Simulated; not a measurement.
# GeNH4 (doublet): correlated methods under varied settings

What do other methods and options give for GeNH4 (doublet) at this geometry, and how long do they take?

The runs use an electronic-structure code, Gaussian basis; the settings change from run to run.

21 further runs of the same task are left out: 1 for a known fault of the program, 6 that didn't finish, 14 set aside as unsound or not needed. Runs told in other sessions of the task aren't counted.

**1. The system**

The geometry is a PBE0/def2-TZVP stationary point (not a proven minimum). No spin-orbit coupling is included. The filled d shell of Ge may be among the frozen orbitals whatever the setting's name suggests.

6 atoms, charge 0, spin multiplicity 2.

Atoms are counted from 1 here; the program's logs count them from 0.

Bond lengths: Ge1–N2 1.842 Å, Ge1–H3 1.551 Å, Ge1–H4 1.551 Å, N2–H5 1.010 Å, N2–H6 1.010 Å. Angles: N2–Ge1–H3 105.6°, N2–Ge1–H4 105.6°, H3–Ge1–H4 110.5°, Ge1–N2–H5 115.9°, Ge1–N2–H6 115.9°, H5–N2–H6 109.4°.

**2. NEVPT2(9,6)/6-31G**

in.yaml

```yaml
crystal:
  periodic: [false, false, false]
  atoms:
    - {symbol: Ge, position_ang: [0.041422, 0.000000, 0.323463]}
    - {symbol: N, position_ang: [-0.143010, 0.000000, -1.509253]}
    - {symbol: H, position_ang: [-0.692154, 1.274008, 0.817677]}
    - {symbol: H, position_ang: [-0.692154, -1.274008, 0.817677]}
    - {symbol: H, position_ang: [0.193213, 0.824355, -1.986759]}
    - {symbol: H, position_ang: [0.193213, -0.824355, -1.986759]}
basis:
  gaussian: {orbitals: 6-31G}
magnetization: {spin_polarized: false, initial_magnetization: 1}
correlation: {method: sc_nevpt2, electrons: valence, active_space: {window: {electrons: 9, orbitals: 6}}}
output: {forces: true}
```

Command:

```sh
$ dft run in.yaml --threads 1 --pin off --events-out ev --progress --plain --max-ram 2393MiB
```

Log:

```text
Functional definition: HF
  name "HF"
  cite "Fock, Z. Phys. 61, 126 (1930) doi:10.1007/BF01340294"
  parent pbe
  exchange = exact_x
  correlation = 0
511 factors; integrals over basis functions are off by at most 4.1e-4 eV
mean field evaluation 1: about -58005.7741 eV, gradient 2.7e1 eV
mean field evaluation 2: about -58005.7764 eV, gradient 2.7e1 eV
mean field evaluation 4: about -58007.5565 eV, gradient 2.7e0 eV
mean field evaluation 8: about -58007.5918 eV, gradient 2.8e-3 eV
mean field -58007.59179942 eV, -2131.7396796709 hartree, gradient 7.2e-6 eV, S^2 0.750000; 0 other end points of the search recorded, 0 dependent functions left out
reference -58007.59179942 eV, -2131.7396796709 hartree; 22, 21 occupied and 24, 25 virtual orbitals, 511 factors
state -58008.14273846 eV, -2131.7599263070 hartree
state -58008.14273846 eV, -2131.7599263070 hartree; corrected -58016.17615150 eV, -2132.0551487911 hartree
the calculation of the forces begins
WARN: the results are in doubt because close orbitals or states may skew the forces
Total energy: -58016.17615150 eV, -2132.0551487911 hartree
Atom 0 at     0.041422     0.000000     0.323463 Å, force    -0.291015     0.000000     0.634077 eV/Å
Atom 1 at    -0.143010     0.000000    -1.509253 Å, force     0.703394     0.000003    -0.241330 eV/Å
Atom 2 at    -0.692154     1.274008     0.817677 Å, force     0.038341     0.047461     0.060019 eV/Å
Atom 3 at    -0.692154    -1.274008     0.817677 Å, force     0.038341    -0.047461     0.060019 eV/Å
Atom 4 at     0.193213     0.824355    -1.986759 Å, force    -0.244531     0.349055    -0.256391 eV/Å
Atom 5 at     0.193213    -0.824355    -1.986759 Å, force    -0.244529    -0.349059    -0.256393 eV/Å
Dipole moment:     0.298530    -0.000000    -0.158591 e Å
In doubt: close orbitals or states may skew the forces
```

Wall time 4.8 s (1 thread of Arm Neoverse N1, shared host).

From the report: 90 determinants; active occupations 2.00, 2.00, 1.99, 1.98, 1.01, 0.02. The program marks this result as in doubt; its last lines say why.

**3. CCSD(T) on UHF/def2-mTZVP**

Changes to in.yaml since step 2:

```diff
@@ -10,5 +10,6 @@
 basis:
-  gaussian: {orbitals: 6-31G}
-magnetization: {spin_polarized: false, initial_magnetization: 1}
-correlation: {method: sc_nevpt2, electrons: valence, active_space: {window: {electrons: 9, orbitals: 6}}}
+  gaussian: {orbitals: def2-mTZVP}
+magnetization: {spin_polarized: true, initial_magnetization: 1}
+correlation: {method: ccsd_t, electrons: outside_noble_gas}
+scf: {lower_state_search: full}
 output: {forces: true}
```

Launched as before.

Log, cut to the lines that bear on the results:

```text
Functional definition: HF
  name "HF"
  cite "Fock, Z. Phys. 61, 126 (1930) doi:10.1007/BF01340294"
  parent pbe
[...]
639 factors; integrals over basis functions are off by at most 9.8e-4 eV
[...]
mean field -58018.09365966 eV, -2132.1256159160 hartree, gradient 3.2e-6 eV, S^2 0.756826; 3 other end points of the search recorded, 0 dependent functions left out
15 core orbitals not correlated: weight in the atoms' cores, before any rotation towards them, 0.998 or more for the frozen orbitals, at most 0.002 for the correlated occupied ones
reference -58018.09365966 eV, -2132.1256159160 hartree; 7, 6 occupied and 45, 46 virtual orbitals, 639 factors
second order -6.80574298 eV of doubles, -0.00000000 eV of singles
cycle   1  -7.18090297 eV  change   -3.8e-1 eV  update   7.2e-2
[...]
cycle  13  -7.50871822 eV  change   -2.4e-7 eV  update   1.3e-6
perturbative correction -0.22486427 eV, -0.0082636096 hartree
[...]
Total energy: -58025.82724215 eV, -2132.4098198308 hartree
Atom 0 at     0.041422     0.000000     0.323463 Å, force     0.172150     0.000000     0.245621 eV/Å
Atom 1 at    -0.143010     0.000000    -1.509253 Å, force    -0.194717     0.000000    -0.047528 eV/Å
Atom 2 at    -0.692154     1.274008     0.817677 Å, force    -0.086370     0.188736     0.089459 eV/Å
Atom 3 at    -0.692154    -1.274008     0.817677 Å, force    -0.086370    -0.188736     0.089459 eV/Å
Atom 4 at     0.193213     0.824355    -1.986759 Å, force     0.097654     0.254131    -0.188505 eV/Å
Atom 5 at     0.193213    -0.824355    -1.986759 Å, force     0.097654    -0.254131    -0.188505 eV/Å
Dipole moment:     0.249702     0.000000    -0.167897 e Å
```

Wall time 20 s (1 thread of Arm Neoverse N1, shared host).

From the report: ⟨S²⟩ of the determinant 0.757 (pure doublet: 0.75); correlation -7.7336 eV; T1 0.017; largest double amplitude 0.04.

**4. CCSD on ROHF/6-31G**

Changes to in.yaml since step 3:

```diff
@@ -10,6 +10,6 @@
 basis:
-  gaussian: {orbitals: def2-mTZVP}
-magnetization: {spin_polarized: true, initial_magnetization: 1}
-correlation: {method: ccsd_t, electrons: outside_noble_gas}
-scf: {lower_state_search: full}
+  gaussian: {orbitals: 6-31G, fitting: {mean_field: def2-universal-jkfit}}
+magnetization: {spin_polarized: false, initial_magnetization: 1}
+hamiltonian: {pseudopotentials: {relativity: scalar}}
+correlation: {method: ccsd, electrons: all, diis_vectors: 1}
 output: {forces: true}
```

Same command.

Log, cut to the lines that bear on the results:

```text
Functional definition: HF
  name "HF"
  cite "Fock, Z. Phys. 61, 126 (1930) doi:10.1007/BF01340294"
  parent pbe
[...]
415 factors; integrals over basis functions are off by at most 8.4e-2 eV
[...]
mean field -58481.02884697 eV, -2149.1381702612 hartree, gradient 6.9e-7 eV, S^2 0.750000; 0 other end points of the search recorded, 0 dependent functions left out
reference -58481.02884697 eV, -2149.1381702612 hartree; 22, 21 occupied and 24, 25 virtual orbitals, 415 factors
second order -10.12303491 eV of doubles, -0.01962168 eV of singles
cycle   1  -9.75592092 eV  change    3.9e-1 eV  update   8.0e-2
[...]
cycle  21  -10.19992113 eV  change    8.3e-8 eV  update   2.1e-6
[...]
Total energy: -58491.22876811 eV, -2149.5130104491 hartree
Relativity: scalar
Atom 0 at     0.041422     0.000000     0.323463 Å, force    -0.112885     0.000000     0.415322 eV/Å
Atom 1 at    -0.143010     0.000000    -1.509253 Å, force     0.575826    -0.000000    -0.008754 eV/Å
Atom 2 at    -0.692154     1.274008     0.817677 Å, force    -0.042483     0.164896     0.092623 eV/Å
Atom 3 at    -0.692154    -1.274008     0.817677 Å, force    -0.042483    -0.164896     0.092623 eV/Å
Atom 4 at     0.193213     0.824355    -1.986759 Å, force    -0.188988     0.459898    -0.295906 eV/Å
Atom 5 at     0.193213    -0.824355    -1.986759 Å, force    -0.188988    -0.459898    -0.295906 eV/Å
Dipole moment:     0.286244    -0.000000    -0.150823 e Å
```

Wall time 28 s (1 thread of Arm Neoverse N1, shared host).

From the report: correlation -10.1999 eV; T1 0.013; largest double amplitude 0.04.

**5. HF (ROHF)/def2-SVP**

Changes to in.yaml since step 4:

```diff
@@ -10,6 +10,6 @@
 basis:
-  gaussian: {orbitals: 6-31G, fitting: {mean_field: def2-universal-jkfit}}
+  gaussian: {orbitals: def2-SVP}
 magnetization: {spin_polarized: false, initial_magnetization: 1}
-hamiltonian: {pseudopotentials: {relativity: scalar}}
-correlation: {method: ccsd, electrons: all, diis_vectors: 1}
-output: {forces: true}
+hamiltonian: {xc: hf}
+accuracy: high
+output: {orbitals: {seedname: orbitals}}
```

Same command.

Log:

```text
Functional definition: HF
  name "HF"
  cite "Fock, Z. Phys. 61, 126 (1930) doi:10.1007/BF01340294"
  parent pbe
  exchange = exact_x
  correlation = 0
1407 factors; integrals over basis functions are off by at most 4.6e-9 eV
mean field evaluation 1: about -58007.3215 eV, gradient 2.8e1 eV
mean field evaluation 2: about -58007.3570 eV, gradient 2.8e1 eV
mean field evaluation 4: about -58009.3416 eV, gradient 3.1e0 eV
mean field evaluation 8: about -58009.3939 eV, gradient 3.0e-1 eV
mean field evaluation 16: about -58009.3948 eV, gradient 2.5e-8 eV
mean field -58009.39484645 eV, -2131.8059404269 hartree, gradient 2.5e-8 eV, S^2 0.750000; 0 other end points of the search recorded, 0 dependent functions left out
reference -58009.39484645 eV, -2131.8059404269 hartree; 22, 21 occupied and 44, 45 virtual orbitals, 1407 factors
Total energy: -58009.39484645 eV, -2131.8059404269 hartree
```

It took 2.4 s on 1 thread of Arm Neoverse N1, shared host.

**6. NEVPT2(5,6)/STO-3G**

Changes to in.yaml since step 5:

```diff
@@ -10,6 +10,5 @@
 basis:
-  gaussian: {orbitals: def2-SVP}
+  gaussian: {orbitals: STO-3G}
 magnetization: {spin_polarized: false, initial_magnetization: 1}
-hamiltonian: {xc: hf}
-accuracy: high
-output: {orbitals: {seedname: orbitals}}
+correlation: {method: sc_nevpt2, electrons: valence, active_space: {window: {electrons: 5, orbitals: 6}, states: [{multiplicity: 2, weights: [1, 1, 1]}]}}
+scf: {lower_state_search: full}
```

The command is unchanged.

Log, cut to the lines that bear on the results:

```text
Functional definition: HF
  name "HF"
  cite "Fock, Z. Phys. 61, 126 (1930) doi:10.1007/BF01340294"
  parent pbe
[...]
386 factors; integrals over basis functions are off by at most 3.5e-8 eV
[...]
mean field -57355.47701153 eV, -2107.7749032350 hartree, gradient 2.3e-6 eV, S^2 0.750000; 5 other end points of the search recorded, 0 dependent functions left out
reference -57355.47701153 eV, -2107.7749032350 hartree; 22, 21 occupied and 5, 6 virtual orbitals, 386 factors
state -57355.86304880 eV, -2107.7890898430 hartree
state -57350.95743488 eV, -2107.6088118567 hartree
state -57348.27435755 eV, -2107.5102105836 hartree
state -57355.86304880 eV, -2107.7890898430 hartree; corrected -57357.71666958 eV, -2107.8572091503 hartree
state -57350.95743488 eV, -2107.6088118567 hartree; corrected -57352.95422846 eV, -2107.6821926673 hartree
state -57348.27435755 eV, -2107.5102105836 hartree; corrected -57350.27085115 eV, -2107.5835803698 hartree
Total energy: -57353.64724973 eV, -2107.7076607292 hartree
```

Run time: 4 s. Hardware: 1 thread of Arm Neoverse N1, shared host.

From the report: 300 determinants; active occupations (of the averaged states) 1.68, 1.64, 1.59, 0.05, 0.04, 0.00.

**7. BCCD(T) on ROHF/STO-3G**

Changes to in.yaml since step 6:

```diff
@@ -12,3 +12,3 @@
 magnetization: {spin_polarized: false, initial_magnetization: 1}
-correlation: {method: sc_nevpt2, electrons: valence, active_space: {window: {electrons: 5, orbitals: 6}, states: [{multiplicity: 2, weights: [1, 1, 1]}]}}
-scf: {lower_state_search: full}
+correlation: {method: bccd_t, electrons: valence}
+accuracy: high
```

The command is unchanged.

Log, cut to the lines that bear on the results:

```text
Functional definition: HF
  name "HF"
  cite "Fock, Z. Phys. 61, 126 (1930) doi:10.1007/BF01340294"
  parent pbe
[...]
406 factors; integrals over basis functions are off by at most 4.2e-9 eV
[...]
mean field -57355.47701157 eV, -2107.7749032364 hartree, gradient 1.3e-8 eV, S^2 0.750000; 0 other end points of the search recorded, 0 dependent functions left out
10 core orbitals not correlated: weight in the atoms' cores, before any rotation towards them, 1.000 or more for the frozen orbitals, at most 0.000 for the correlated occupied ones
reference -57355.47701157 eV, -2107.7749032364 hartree; 12, 11 occupied and 5, 6 virtual orbitals, 406 factors
second order -2.14262748 eV of doubles, -0.00582766 eV of singles
cycle   1  -2.63710332 eV  change   -4.9e-1 eV  update   7.0e-2
[...]
cycle  22  -2.91837843 eV  change   -1.6e-9 eV  update   1.2e-9
perturbative correction -0.04706918 eV, -0.0017297605 hartree
Total energy: -57358.44245917 eV, -2107.8838814259 hartree
```

It took 1.4 s on 1 thread of Arm Neoverse N1, shared host.

From the report: correlation -2.9654 eV; largest double amplitude 0.06.

**8. CCSD(T) on ROHF/STO-3G**

Changes to in.yaml since step 7:

```diff
@@ -12,3 +12,2 @@
 magnetization: {spin_polarized: false, initial_magnetization: 1}
-correlation: {method: bccd_t, electrons: valence}
-accuracy: high
+correlation: {method: ccsd_t, electrons: outside_noble_gas}
```

Launched as before.

Log, cut to the lines that bear on the results:

```text
Functional definition: HF
  name "HF"
  cite "Fock, Z. Phys. 61, 126 (1930) doi:10.1007/BF01340294"
  parent pbe
[...]
300 factors; integrals over basis functions are off by at most 2.6e-5 eV
[...]
mean field -57355.47681129 eV, -2107.7748958765 hartree, gradient 2.1e-6 eV, S^2 0.750000; 0 other end points of the search recorded, 0 dependent functions left out
[...]
15 core orbitals not correlated, not the lowest: weight in the atoms' cores, before any rotation towards them, 0.840 or more for the frozen orbitals, at most 0.197 for the correlated occupied ones
reference -57355.47681129 eV, -2107.7748958765 hartree; 7, 6 occupied and 5, 6 virtual orbitals, 300 factors
second order -2.09071058 eV of doubles, -0.00505720 eV of singles
cycle   1  -2.57071427 eV  change   -4.7e-1 eV  update   6.9e-2
[...]
cycle  10  -2.87163616 eV  change    9.9e-6 eV  update   9.6e-6
perturbative correction -0.03426359 eV, -0.0012591639 hartree
Total energy: -57358.38271105 eV, -2107.8816857228 hartree
```

Run time: 0.66 s. Hardware: 1 thread of Arm Neoverse N1, shared host.

From the report: correlation -2.9059 eV; T1 0.022; largest double amplitude 0.06.

**9. BCCD/6-31G***

Changes to in.yaml since step 8:

```diff
@@ -10,4 +10,6 @@
 basis:
-  gaussian: {orbitals: STO-3G}
+  gaussian: {orbitals: "6-31G*"}
 magnetization: {spin_polarized: false, initial_magnetization: 1}
-correlation: {method: ccsd_t, electrons: outside_noble_gas}
+hamiltonian: {xc: {name: r2SCAN}}
+correlation: {method: bccd, electrons: outside_noble_gas}
+accuracy: high
```

The command is unchanged.

Log, cut to the lines that bear on the results:

```text
Functional definition: r2SCAN
  name "r2SCAN"
  cite "Furness, Kaplan, Ning, Perdew & Sun, J. Phys. Chem. Lett. 11, 8208 (2020) doi:10.1021/acs.jpclett.0c02405"
  cite "Furness, Kaplan, Ning, Perdew & Sun, J. Phys. Chem. Lett. 11, 9248 (2020) doi:10.1021/acs.jpclett.0c03077"
  parent r2scan
[...]
1172 factors; integrals over basis functions are off by at most 4.2e-9 eV
[...]
mean field -58063.20860371 eV, -2133.7835595300 hartree, gradient 5.1e-8 eV, S^2 0.750000; 1 other end points of the search recorded, 0 dependent functions left out
15 core orbitals not correlated: weight in the atoms' cores, before any rotation towards them, 0.997 or more for the frozen orbitals, at most 0.002 for the correlated occupied ones
reference -58008.87504444 eV, -2131.7868380555 hartree; 7, 6 occupied and 36, 37 virtual orbitals, 1172 factors
second order -6.85572179 eV of doubles, -0.34806227 eV of singles
cycle   1  -7.37704286 eV  change   -1.8e-1 eV  update   7.2e-2
[...]
cycle  23  -7.65320786 eV  change  -5.3e-10 eV  update   1.1e-9
Total energy: -58016.52825230 eV, -2132.0680882567 hartree
```

It took 28 s on 1 thread of Arm Neoverse N1, shared host; peak memory 0.32 GiB.

From the report: correlation -7.6532 eV; largest double amplitude 0.03.

**10. CCSD on ROHF/cc-pVDZ**

Changes to in.yaml since step 9:

```diff
@@ -10,6 +10,6 @@
 basis:
-  gaussian: {orbitals: "6-31G*"}
+  gaussian: {orbitals: cc-pVDZ}
 magnetization: {spin_polarized: false, initial_magnetization: 1}
-hamiltonian: {xc: {name: r2SCAN}}
-correlation: {method: bccd, electrons: outside_noble_gas}
-accuracy: high
+correlation: {method: ccsd, electrons: outside_noble_gas, diis_vectors: 1}
+scf: {lower_state_search: full}
+output: {forces: true}
```

Launched as before.

Log, cut to the lines that bear on the results:

```text
Functional definition: HF
  name "HF"
  cite "Fock, Z. Phys. 61, 126 (1930) doi:10.1007/BF01340294"
  parent pbe
[...]
637 factors; integrals over basis functions are off by at most 8.7e-4 eV
[...]
mean field -58016.89616056 eV, -2132.0816086359 hartree, gradient 3.1e-6 eV, S^2 0.750000; 5 other end points of the search recorded, 0 dependent functions left out
15 core orbitals not correlated: weight in the atoms' cores, before any rotation towards them, 0.998 or more for the frozen orbitals, at most 0.002 for the correlated occupied ones
reference -58016.89616056 eV, -2132.0816086359 hartree; 7, 6 occupied and 39, 40 virtual orbitals, 637 factors
second order -7.11760106 eV of doubles, -0.03092943 eV of singles
cycle   1  -7.64915921 eV  change   -5.0e-1 eV  update   7.2e-2
[...]
cycle  23  -7.96552273 eV  change   -1.9e-7 eV  update   2.4e-6
[...]
Total energy: -58024.86168329 eV, -2132.3743361969 hartree
Atom 0 at     0.041422     0.000000     0.323463 Å, force     0.094771     0.000000     0.312195 eV/Å
Atom 1 at    -0.143010     0.000000    -1.509253 Å, force    -0.489869    -0.000000     0.046609 eV/Å
Atom 2 at    -0.692154     1.274008     0.817677 Å, force    -0.027688     0.052458     0.060546 eV/Å
Atom 3 at    -0.692154    -1.274008     0.817677 Å, force    -0.027688    -0.052458     0.060546 eV/Å
Atom 4 at     0.193213     0.824355    -1.986759 Å, force     0.225237     0.347323    -0.239948 eV/Å
Atom 5 at     0.193213    -0.824355    -1.986759 Å, force     0.225237    -0.347323    -0.239948 eV/Å
Dipole moment:     0.224896    -0.000000    -0.200412 e Å
```

Run time: 14 s. Hardware: 1 thread of Arm Neoverse N1, shared host.

From the report: correlation -7.9655 eV; T1 0.022; largest double amplitude 0.03.

**11. All runs side by side**

Where basis and cores are those of an earlier UCCSDT(Q)/cc-pVDZ run (-58025.1032 eV), and the records show the same count of frozen orbitals and kind of state, the miss against it is given; a blank cell means that this couldn't be shown. † marks a result that the program doubts.

| level | correlated | functions | energy (eV) | from UCCSDT(Q) (meV) | time |
| --- | --- | --- | --- | --- | --- |
| NEVPT2(9,6)/6-31G † | valence | 46 | -58016.1762 |  | 4.8 s |
| CCSD(T) on UHF/def2-mTZVP | outside noble gas | 67 | -58025.8272 |  | 20 s |
| CCSD on ROHF/6-31G (relativity set) | all | 46 | -58491.2288 |  | 28 s |
| HF (ROHF)/def2-SVP |  | 66 | -58009.3948 |  | 2.4 s |
| NEVPT2(5,6)/STO-3G (mean of several states) | valence | 27 | -57353.6472 |  | 4 s |
| BCCD(T) on ROHF/STO-3G | valence | 27 | -57358.4425 |  | 1.4 s |
| CCSD(T) on ROHF/STO-3G | outside noble gas | 27 | -57358.3827 |  | 0.66 s |
| BCCD/6-31G* (on r2SCAN orbitals) | outside noble gas | 58 | -58016.5283 |  | 28 s |
| CCSD on ROHF/cc-pVDZ | outside noble gas | 61 | -58024.8617 | 241.5 | 14 s |

**12. What came out**

| quantity | value |
| --- | --- |
| runs | 9 |
| quickest | CCSD(T) on ROHF/STO-3G, 0.66 s |
| slowest | CCSD on ROHF/6-31G (relativity set), 28 s |

In words: Total energies in different bases, with other cores or another treatment of relativity can't be set against each other. «valence» and «outside noble gas» are the program's key words; the logs give how many orbitals each freezes, and for Ga to Kr the 3d shell needn't follow the word's plain sense. CCSD on ROHF/6-31G (relativity set) took 42 times as long as CCSD(T) on ROHF/STO-3G; the jobs differ in more than the method.
